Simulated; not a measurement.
**InP: a line through a two-coordinate scan**

Aim: follow the energy of InP (F-43m, No. 216; 2 atoms in the cell) along one coordinate, equal normal strain along x, y and z, with the other held at amplitude of mode 4 (284 cm⁻¹) = −0.227 Å.

The COD entry's cell or inner coordinates are ideal or old and differ from later refinements, so a difference from it is no clean test against experiment.

Method: DFT PBE, scalar-relativistic, plane waves, PAW.

11 further runs of the same task are left out: 11 set aside as unsound or not needed.

## (1) The structure to begin with

Symmetry: F-43m, No. 216, cubic system. The conventional cell has a = 5.960 Å, b = 5.960 Å, c = 5.960 Å, α = 90.00°, β = 90.00°, γ = 90.00°. Around In (site symmetry -43m) lie 4 P at 2.58 Å. P (site symmetry -43m) has 4 In at 2.58 Å as nearest neighbours.

Structure file:

```
In P
1.0
     0.00000    2.98018    2.98018
     2.98018    0.00000    2.98018
     2.98018    2.98018    0.00000
In P
1 1
Direct
  0.00000 0.00000 0.00000
  0.75000 0.75000 0.75000
```

It is the result of an earlier relaxation at this level (volume 26.47 Å³/atom; gap on the mesh: 0.44 eV).

## (2) Plan of the line

The energy is mapped over a normal mode and a strain (zone-centre modes of the cell shown).

First coordinate, amplitude of mode 4 (284 cm⁻¹), largest displacement in the unstrained cell: 11 values from −0.227 Å. Second coordinate, equal normal strain along x, y and z: 7 values from −2.50 %.

Nothing else is relaxed (the pattern is fixed in fractional coordinates). Energies count from the relaxed high-symmetry cell. Points are written as (first, second).

The modes come from a phonon run on the reference cell, made beforehand.

The patterns, per unit of each coordinate (Å):

| atom | x1 | y1 | z1 |
| --- | --- | --- | --- |
| In1 | -0.270 | 0.000 | 0.000 |
| P2 | 1.000 | 0.000 | 0.000 |

## (3) The run at (−0.227 Å, −2.50 %)

Contents of input.yaml:

```yaml
crystal:
  lattice:
    - [0.0, 2.9056775157, 2.9056775157]
    - [2.9056775157, 0.0, 2.9056775157]
    - [2.9056775157, 2.9056775157, 0.0]
  atoms:
    - { symbol: In, position: [-0.0102739404, 0.0102739404, 0.0102739404] }
    - { symbol: P, position: [0.7880849215, 0.7119150785, 0.7119150785] }
basis:
  ecutwfc: 420
kpoints:
  mp_grid: { grid: [10, 10, 10] }
hamiltonian:
  xc: pbe
  pseudopotentials: { kind: paw, paw: { folder: soft_1 } }
scf:
  occupations: { method: gaussian, width: 0.05 }
output:
  forces: true
  stress: true
  eigenvalues: true
  write_density: true
  write_potential: true
  elf: true
  volumetric_format: npy
```

On the command line:

```sh
$ dft run input.yaml --threads 1 --pin off --max-ram 2048MiB --backend cpu --events-out ev --progress --plain --runs-dir out
```

Output (excerpt; [...] marks lines left out):

```text
Warning: RAYON_NUM_THREADS=1 ignored (pool sized by the plan → 1); use --threads N
[...]
Pseudopotentials: kind: paw
Pseudopotential: In, paw, valence charge 13, recommended cutoff 420 eV (normal), <dir>
Pseudopotential: P, paw, valence charge 5, recommended cutoff 420 eV (normal), <dir>
Functional definition: PBE
[...]
Crystal: 2 atoms, lattice volume = 49.065 Å³
Basis set: ecut = 420 eV, 941 PW (Γ), exchange–correlation on 60×60×60 points (8 copies of the dense FFT grid, shifted against one another)
Bands: 13, of which v1, the nominal top of the filled ones, is band 9 counted from 1 (8 counted from 0)
Symmetry: 4 space group operations
Space group: Imm2 (ITA 44), of the structure as read, at distance tolerance 3.7e-5 Å
k-points: 171 of 1000 (time reversal used)
[...]
SCF iter   1: F=—  HF=-6353.947972 eV  |F-HF|=—  |Δ(HF+E_count)|=         —  Δρ=3.66e-2  dr2=9.95e-1  ethr=3.10e-3  ⟨swp⟩=6.4  Hψ=15349  notcnv=0
[...]
SCF iter   7: F=-6353.678058 eV  HF=-6353.678058 eV  |F-HF|=8.94e-9  |Δ(HF+E_count)|=   1.86e-7  Δρ=6.79e-6  dr2=2.39e-8  ethr=5.56e-10  ⟨swp⟩=12.9  Hψ=18329  notcnv=0
[...]
SCF converged after 7 iterations
Free energy (F): -6353.678058 eV
[...]
E sigma→0 (E₀):  -6353.678058 eV
Fermi energy:    7.960588 eV
[...]
--- Forces (eV/Å), atoms counted from 1 ---
  atom   1  In    -2.33363337     0.00000000     0.00000000
  atom   2  P      2.33361132    -0.00000000     0.00000000
[...]
--- Stress (GPa, compression-positive) ---
        5.208733       0.000000      -0.000000
        0.000000       8.640635      -9.218742
       -0.000000      -9.218742       8.640635
  P = ⅓ Tr σ = 7.4967 GPa (74.967 kbar)
--- Band table (eV; the first three rows and the last of 171) ---
  k-point 0: bands = ["-7.1258", "-7.0802", "-6.9231", "-6.8369", "-6.8262", "-4.2848", "6.7047", "7.4784", "7.6746", "8.2466", "11.3754", "11.3844", "11.9341"]
[...]
```

Run time: 4.7 s. Hardware: 1 thread of AMD EPYC 9R45 (Zen 5), shared host; peak memory 0.46 GiB.

The maps below are laid out on this run's own conventional cell (a, b, c = 4.109, 4.109, 5.811 Å).

Density in a lattice plane of the grid's cell (edges 4.11 and 5.81 Å, at 0.000 of the third edge), which holds In and P.

Values in e/Å³, 12 rows by 8 columns:
```
 4.42  1.89  0.35  0.28  0.29  0.28  0.35  1.89
 0.38  0.32  0.38  0.64  0.69  0.63  0.38  0.32
 0.11  0.17  0.44  0.66  0.20  0.66  0.44  0.17
 0.05  0.10  0.35  0.59  0.22  0.59  0.35  0.10
 0.03  0.06  0.19  0.48  0.63  0.48  0.19  0.06
 0.02  0.03  0.08  0.18  0.25  0.18  0.08  0.03
 0.02  0.02  0.03  0.06  0.07  0.06  0.03  0.02
 0.04  0.03  0.03  0.02  0.03  0.02  0.03  0.03
 0.13  0.10  0.05  0.02  0.02  0.02  0.05  0.10
 0.70  0.38  0.11  0.04  0.02  0.04  0.12  0.37
 6.19  2.76  0.28  0.07  0.04  0.07  0.28  2.76
10.67  4.82  0.39  0.12  0.09  0.12  0.38  4.81
```
Columns run along the first of these edges and rows up along the second, over one cell in 8 and 12 even steps from the bottom left corner. Atoms in the plane (fractional): In at (0.00, 0.01), P at (0.50, 0.71).

ELF in the same plane.

Ten even steps from '0' (0.00) to '9' (0.90):
```
0012235676532210
1122368888863221
2223699989996322
2236999747999632
2247996101699742
1247984000489742
0136886212588631
0025788767887520
0013577888775310
0001346777643100
0000123444321000
0000001111100000
0000000000000000
1100000000000001
2211000000000112
2222110000011222
2222210000012222
0123221000122321
0012221111122210
0002223333322200
```
Columns run along the first of these edges and rows up along the second, over one cell in 16 and 20 even steps from the bottom left corner. Atoms in the plane (fractional): In at (0.00, 0.01), P at (0.50, 0.71).

Both are smooth fields of the valence electrons: close to the nuclei they are not physical.

The highest ELF values outside the cores: 0.90 on the P–In line, 1.0 Å from P; 0.90 in the shell around P, 0.8 Å from P.

On the map this point reads 398 meV.

## (4) Changing settings: scf.algorithm direct_min

Changes to input.yaml since step 3:

```diff
@@ -17,9 +17,6 @@
   occupations: { method: gaussian, width: 0.05 }
+  algorithm: direct_min
 output:
   forces: true
+  eigenvalues: true
   stress: true
-  eigenvalues: true
-  write_density: true
-  write_potential: true
-  elf: true
-  volumetric_format: npy
```

On the command line:

```sh
$ dft run input.yaml --threads 1 --pin off --max-ram 2048MiB --backend cpu --events-out ev --progress --plain --runs-dir out
```

Output (excerpt; [...] marks lines left out):

```text
Warning: RAYON_NUM_THREADS=1 ignored (pool sized by the plan → 1); use --threads N
[...]
Pseudopotentials: kind: paw
Pseudopotential: In, paw, valence charge 13, recommended cutoff 420 eV (normal), <dir>
Pseudopotential: P, paw, valence charge 5, recommended cutoff 420 eV (normal), <dir>
Functional definition: PBE
[...]
Crystal: 2 atoms, lattice volume = 49.065 Å³
Basis set: ecut = 420 eV, 941 PW (Γ), exchange–correlation on 60×60×60 points (8 copies of the dense FFT grid, shifted against one another)
Bands: 13, of which v1, the nominal top of the filled ones, is band 9 counted from 1 (8 counted from 0)
Symmetry: 4 space group operations
Space group: Imm2 (ITA 44), of the structure as read, at distance tolerance 3.7e-5 Å
k-points: 171 of 1000 (time reversal used)
[...]
SCF iter   1: F=—  HF=-6353.945530 eV  |F-HF|=—  |Δ(HF+E_count)|=         —  Δρ=3.66e-2  dr2=9.88e-1  ethr=5.45e-3  ⟨swp⟩=3.5  Hψ=11821  notcnv=0
[...]
SCF converged after 6 iterations
Stability not checked: this state was not tested for a lower state beside it, because a direct minimisation reached the state, and no test of it is asked (direct_minimisation; see scf.lower_state_search)
Free energy (F): -6353.678058 eV
[...]
E sigma→0 (E₀):  -6353.678058 eV
Fermi energy:    7.960706 eV
[...]
--- Forces (eV/Å), atoms counted from 1 ---
  atom   1  In    -2.33351191     0.00000000     0.00000000
  atom   2  P      2.33356653    -0.00000000     0.00000000
[...]
--- Stress (GPa, compression-positive) ---
        5.208599       0.000000      -0.000000
        0.000000       8.640285      -9.218365
       -0.000000      -9.218365       8.640285
  P = ⅓ Tr σ = 7.4964 GPa (74.964 kbar)
--- Band table (eV; the first three rows and the last of 171) ---
  k-point 0: bands = ["-7.1255", "-7.0800", "-6.9228", "-6.8367", "-6.8260", "-4.2847", "6.7047", "7.4785", "7.6747", "8.2468", "11.3754", "11.3844", "11.9342"]
[...]
```

It took 7.3 s on 1 thread of AMD EPYC 9R45 (Zen 5), shared host; peak memory 0.54 GiB.

| run | ending | energy change | pressure (GPa) | gap (eV) | force (eV/Å) | cycles | time |
| --- | --- | --- | --- | --- | --- | --- | --- |
| step 3 | converged | 0 | 7.5 | 0.57 | 2.33 | 7 | 4.7 s |
| variant | converged | 0.0 meV/atom | 7.5 | 0.57 | 2.33 | 6 | 7.3 s |

Same state: the changed solver leaves the energy within 0.5 meV/atom.

## (5) Point (−0.227 Å, −1.67 %)

Changes to input.yaml since step 3:

```diff
@@ -2,5 +2,5 @@
   lattice:
-    - [0.0, 2.9056775157, 2.9056775157]
-    - [2.9056775157, 0.0, 2.9056775157]
-    - [2.9056775157, 2.9056775157, 0.0]
+    - [0.0, 2.9304130269, 2.9304130269]
+    - [2.9304130269, 0.0, 2.9304130269]
+    - [2.9304130269, 2.9304130269, 0.0]
   atoms:
@@ -21,5 +21 @@
   eigenvalues: true
-  write_density: true
-  write_potential: true
-  elf: true
-  volumetric_format: npy
```

On the command line:

```sh
$ dft run input.yaml --threads 1 --pin off --max-ram 2048MiB --backend cpu --events-out ev --progress --plain --runs-dir out
```

Output (excerpt; [...] marks lines left out):

```text
Warning: RAYON_NUM_THREADS=1 ignored (pool sized by the plan → 1); use --threads N
[...]
Pseudopotentials: kind: paw
Pseudopotential: In, paw, valence charge 13, recommended cutoff 420 eV (normal), <dir>
Pseudopotential: P, paw, valence charge 5, recommended cutoff 420 eV (normal), <dir>
Functional definition: PBE
[...]
Crystal: 2 atoms, lattice volume = 50.329 Å³
Basis set: ecut = 420 eV, 941 PW (Γ), exchange–correlation on 60×60×60 points (8 copies of the dense FFT grid, shifted against one another)
Bands: 13, of which v1, the nominal top of the filled ones, is band 9 counted from 1 (8 counted from 0)
Symmetry: 4 space group operations
Space group: Imm2 (ITA 44), of the structure as read, at distance tolerance 3.7e-5 Å
k-points: 171 of 1000 (time reversal used)
[...]
SCF iter   1: F=—  HF=-6353.988228 eV  |F-HF|=—  |Δ(HF+E_count)|=         —  Δρ=3.55e-2  dr2=9.71e-1  ethr=3.10e-3  ⟨swp⟩=6.3  Hψ=15364  notcnv=0
[...]
SCF iter   7: F=-6353.728556 eV  HF=-6353.728556 eV  |F-HF|=5.90e-9  |Δ(HF+E_count)|=   1.91e-7  Δρ=6.80e-6  dr2=2.50e-8  ethr=5.56e-10  ⟨swp⟩=8.0  Hψ=12591  notcnv=0
[...]
SCF converged after 7 iterations
Free energy (F): -6353.728556 eV
[...]
E sigma→0 (E₀):  -6353.728556 eV
Fermi energy:    7.568082 eV
[...]
--- Forces (eV/Å), atoms counted from 1 ---
  atom   1  In    -2.20218767     0.00000000     0.00000000
  atom   2  P      2.20216585    -0.00000000     0.00000000
[...]
--- Stress (GPa, compression-positive) ---
        3.324116       0.000000      -0.000000
        0.000000       6.371464      -8.066849
       -0.000000      -8.066849       6.371464
  P = ⅓ Tr σ = 5.3557 GPa (53.557 kbar)
--- Band table (eV; the first three rows and the last of 171) ---
  k-point 0: bands = ["-7.3859", "-7.3458", "-7.2031", "-7.1215", "-7.1142", "-4.4457", "6.3737", "7.1450", "7.3548", "7.7814", "11.0436", "11.0500", "11.6099"]
[...]
```

Run time: 3.3 s. Hardware: 1 thread of AMD EPYC 9R45 (Zen 5), shared host; peak memory 0.47 GiB.

That is 348 meV from the zero.

## (6) Point (−0.227 Å, −0.83 %)

Changes to input.yaml since step 5:

```diff
@@ -2,5 +2,5 @@
   lattice:
-    - [0.0, 2.9304130269, 2.9304130269]
-    - [2.9304130269, 0.0, 2.9304130269]
-    - [2.9304130269, 2.9304130269, 0.0]
+    - [0.0, 2.9554465562, 2.9554465562]
+    - [2.9554465562, 0.0, 2.9554465562]
+    - [2.9554465562, 2.9554465562, 0.0]
   atoms:
```

On the command line:

```sh
$ dft run input.yaml --threads 1 --pin off --max-ram 2048MiB --backend cpu --events-out ev --progress --plain --runs-dir out
```

Output (excerpt; [...] marks lines left out):

```text
[...]
SCF converged after 7 iterations
Free energy (F): -6353.764041 eV
[...]
E sigma→0 (E₀):  -6353.764041 eV
Entropy (-TS):   -0.000000 eV (-0.000 meV/atom)
Fermi energy:    7.183938 eV
[...]
--- Forces (eV/Å), atoms counted from 1 ---
  atom   1  In    -2.07645250     0.00000000     0.00000000
  atom   2  P      2.07643397    -0.00000000     0.00000000
[...]
--- Stress (GPa, compression-positive) ---
        1.634880       0.000000      -0.000000
        0.000000       4.326441      -7.005787
       -0.000000      -7.005787       4.326441
  P = ⅓ Tr σ = 3.4293 GPa (34.293 kbar)
--- Band table (eV; the first three rows and the last of 171) ---
  k-point 0: bands = ["-7.6439", "-7.6088", "-7.4799", "-7.4023", "-7.3982", "-4.6033", "6.0519", "6.8184", "7.0426", "7.3253", "10.7180", "10.7216", "11.2912"]
[...]
```

Wall time 3.3 s (1 thread of AMD EPYC 9R45 (Zen 5), shared host); peak memory 0.47 GiB.

That is 312 meV from the zero.

## (7) The run at (−0.227 Å, 0.00 %)

Changes to input.yaml since step 6:

```diff
@@ -2,5 +2,5 @@
   lattice:
-    - [0.0, 2.9554465562, 2.9554465562]
-    - [2.9554465562, 0.0, 2.9554465562]
-    - [2.9554465562, 2.9554465562, 0.0]
+    - [0.0, 2.9801820674, 2.9801820674]
+    - [2.9801820674, 0.0, 2.9801820674]
+    - [2.9801820674, 2.9801820674, 0.0]
   atoms:
```

On the command line:

```sh
$ dft run input.yaml --threads 1 --pin off --max-ram 2048MiB --backend cpu --events-out ev --progress --plain --runs-dir out
```

Output (excerpt; [...] marks lines left out):

```text
Warning: RAYON_NUM_THREADS=1 ignored (pool sized by the plan → 1); use --threads N
[...]
Pseudopotentials: kind: paw
Pseudopotential: In, paw, valence charge 13, recommended cutoff 420 eV (normal), <dir>
Pseudopotential: P, paw, valence charge 5, recommended cutoff 420 eV (normal), <dir>
Functional definition: PBE
[...]
Crystal: 2 atoms, lattice volume = 52.937 Å³
Basis set: ecut = 420 eV, 1037 PW (Γ), exchange–correlation on 60×60×60 points (8 copies of the dense FFT grid, shifted against one another)
Bands: 13, of which v1, the nominal top of the filled ones, is band 9 counted from 1 (8 counted from 0)
Symmetry: 4 space group operations
Space group: Imm2 (ITA 44), of the structure as read, at distance tolerance 3.8e-5 Å
k-points: 171 of 1000 (time reversal used)
[...]
SCF iter   1: F=—  HF=-6354.026222 eV  |F-HF|=—  |Δ(HF+E_count)|=         —  Δρ=3.37e-2  dr2=9.25e-1  ethr=3.10e-3  ⟨swp⟩=6.4  Hψ=15553  notcnv=0
[...]
SCF iter   7: F=-6353.784978 eV  HF=-6353.784978 eV  |F-HF|=1.61e-9  |Δ(HF+E_count)|=   5.96e-8  Δρ=7.91e-6  dr2=3.22e-8  ethr=5.56e-10  ⟨swp⟩=8.0  Hψ=12601  notcnv=0
[...]
SCF converged after 7 iterations
Free energy (F): -6353.784978 eV
[...]
E sigma→0 (E₀):  -6353.784975 eV
Entropy (-TS):   -0.000007 eV (-0.003 meV/atom)
Fermi energy:    6.817662 eV
[...]
--- Forces (eV/Å), atoms counted from 1 ---
  atom   1  In    -1.95893265     0.00000000     0.00000000
  atom   2  P      1.95891582    -0.00000000     0.00000000
[...]
--- Stress (GPa, compression-positive) ---
        0.162134       0.000000      -0.000000
        0.000000       2.532587      -6.052813
       -0.000000      -6.052813       2.532587
  P = ⅓ Tr σ = 1.7424 GPa (17.424 kbar)
--- Band table (eV; the first three rows and the last of 171) ---
  k-point 0: bands = ["-7.8938", "-7.8628", "-7.7468", "-7.6728", "-7.6717", "-4.7542", "5.7464", "6.5043", "6.7448", "6.8905", "10.4057", "10.4065", "10.9853"]
[...]
```

Run time: 3.3 s. Hardware: 1 thread of AMD EPYC 9R45 (Zen 5), shared host; peak memory 0.48 GiB.

That is 291 meV from the zero.

## (8) Point (−0.227 Å, 0.83 %)

Changes to input.yaml since step 7:

```diff
@@ -2,5 +2,5 @@
   lattice:
-    - [0.0, 2.9801820674, 2.9801820674]
-    - [2.9801820674, 0.0, 2.9801820674]
-    - [2.9801820674, 2.9801820674, 0.0]
+    - [0.0, 3.0049175786, 3.0049175786]
+    - [3.0049175786, 0.0, 3.0049175786]
+    - [3.0049175786, 3.0049175786, 0.0]
   atoms:
```

On the command line:

```sh
$ dft run input.yaml --threads 1 --pin off --max-ram 2048MiB --backend cpu --events-out ev --progress --plain --runs-dir out
```

Output (excerpt; [...] marks lines left out):

```text
Warning: RAYON_NUM_THREADS=1 ignored (pool sized by the plan → 1); use --threads N
[...]
Pseudopotentials: kind: paw
Pseudopotential: In, paw, valence charge 13, recommended cutoff 420 eV (normal), <dir>
Pseudopotential: P, paw, valence charge 5, recommended cutoff 420 eV (normal), <dir>
Functional definition: PBE
[...]
Crystal: 2 atoms, lattice volume = 54.266 Å³
Basis set: ecut = 420 eV, 1067 PW (Γ), exchange–correlation on 60×60×60 points (8 copies of the dense FFT grid, shifted against one another)
Bands: 13, of which v1, the nominal top of the filled ones, is band 9 counted from 1 (8 counted from 0)
Symmetry: 4 space group operations
Space group: Imm2 (ITA 44), of the structure as read, at distance tolerance 3.8e-5 Å
k-points: 171 of 1000 (time reversal used)
[...]
SCF iter   1: F=—  HF=-6354.025599 eV  |F-HF|=—  |Δ(HF+E_count)|=         —  Δρ=3.28e-2  dr2=9.05e-1  ethr=3.10e-3  ⟨swp⟩=6.5  Hψ=15614  notcnv=0
[...]
SCF iter   7: F=-6353.793131 eV  HF=-6353.793131 eV  |F-HF|=2.29e-9  |Δ(HF+E_count)|=   2.98e-8  Δρ=8.67e-6  dr2=3.75e-8  ethr=5.56e-10  ⟨swp⟩=8.0  Hψ=12638  notcnv=0
[...]
SCF converged after 7 iterations
Free energy (F): -6353.793131 eV
[...]
E sigma→0 (E₀):  -6353.793101 eV
Entropy (-TS):   -0.000060 eV (-0.030 meV/atom)
Fermi energy:    6.467213 eV
[...]
--- Forces (eV/Å), atoms counted from 1 ---
  atom   1  In    -1.84761810     0.00000000     0.00000000
  atom   2  P      1.84760326    -0.00000000     0.00000000
[...]
--- Stress (GPa, compression-positive) ---
       -1.120720       0.000000      -0.000000
        0.000000       0.953677      -5.197900
       -0.000000      -5.197900       0.953677
  P = ⅓ Tr σ = 0.2622 GPa (2.622 kbar)
--- Band table (eV; the first three rows and the last of 171) ---
  k-point 0: bands = ["-8.1380", "-8.1106", "-8.0068", "-7.9376", "-7.9360", "-4.9006", "5.4526", "6.1943", "6.4567", "6.4749", "10.1008", "10.1027", "10.6881"]
[...]
```

It took 3.6 s on 1 thread of AMD EPYC 9R45 (Zen 5), shared host; peak memory 0.47 GiB.

On the map this point reads 283 meV.

## (9) The run at (−0.227 Å, 1.67 %)

Changes to input.yaml since step 8:

```diff
@@ -2,5 +2,5 @@
   lattice:
-    - [0.0, 3.0049175786, 3.0049175786]
-    - [3.0049175786, 0.0, 3.0049175786]
-    - [3.0049175786, 3.0049175786, 0.0]
+    - [0.0, 3.0299511079, 3.0299511079]
+    - [3.0299511079, 0.0, 3.0299511079]
+    - [3.0299511079, 3.0299511079, 0.0]
   atoms:
```

On the command line:

```sh
$ dft run input.yaml --threads 1 --pin off --max-ram 2048MiB --backend cpu --events-out ev --progress --plain --runs-dir out
```

Output (excerpt; [...] marks lines left out):

```text
[...]
SCF converged after 7 iterations
Free energy (F): -6353.789630 eV
[...]
E sigma→0 (E₀):  -6353.789598 eV
Entropy (-TS):   -0.000064 eV (-0.032 meV/atom)
Fermi energy:    6.154693 eV
[...]
--- Forces (eV/Å), atoms counted from 1 ---
  atom   1  In    -1.74102333     0.00000000     0.00000000
  atom   2  P      1.74102786    -0.00000000     0.00000000
[...]
--- Stress (GPa, compression-positive) ---
       -2.253409       0.000000      -0.000000
        0.000000      -0.455541      -4.419829
       -0.000000      -4.419829      -0.455541
  P = ⅓ Tr σ = -1.0548 GPa (-10.548 kbar)
--- Band table (eV; the first three rows and the last of 171) ---
  k-point 0: bands = ["-8.3796", "-8.3554", "-8.2632", "-8.1994", "-8.1953", "-5.0444", "5.1666", "5.8738", "6.0844", "6.1748", "9.8004", "9.8052", "10.3959"]
[...]
```

It took 3.5 s on 1 thread of AMD EPYC 9R45 (Zen 5), shared host; peak memory 0.49 GiB.

Energy on the map's scale: 287 meV.

(Part 1 of 2 ends here.)
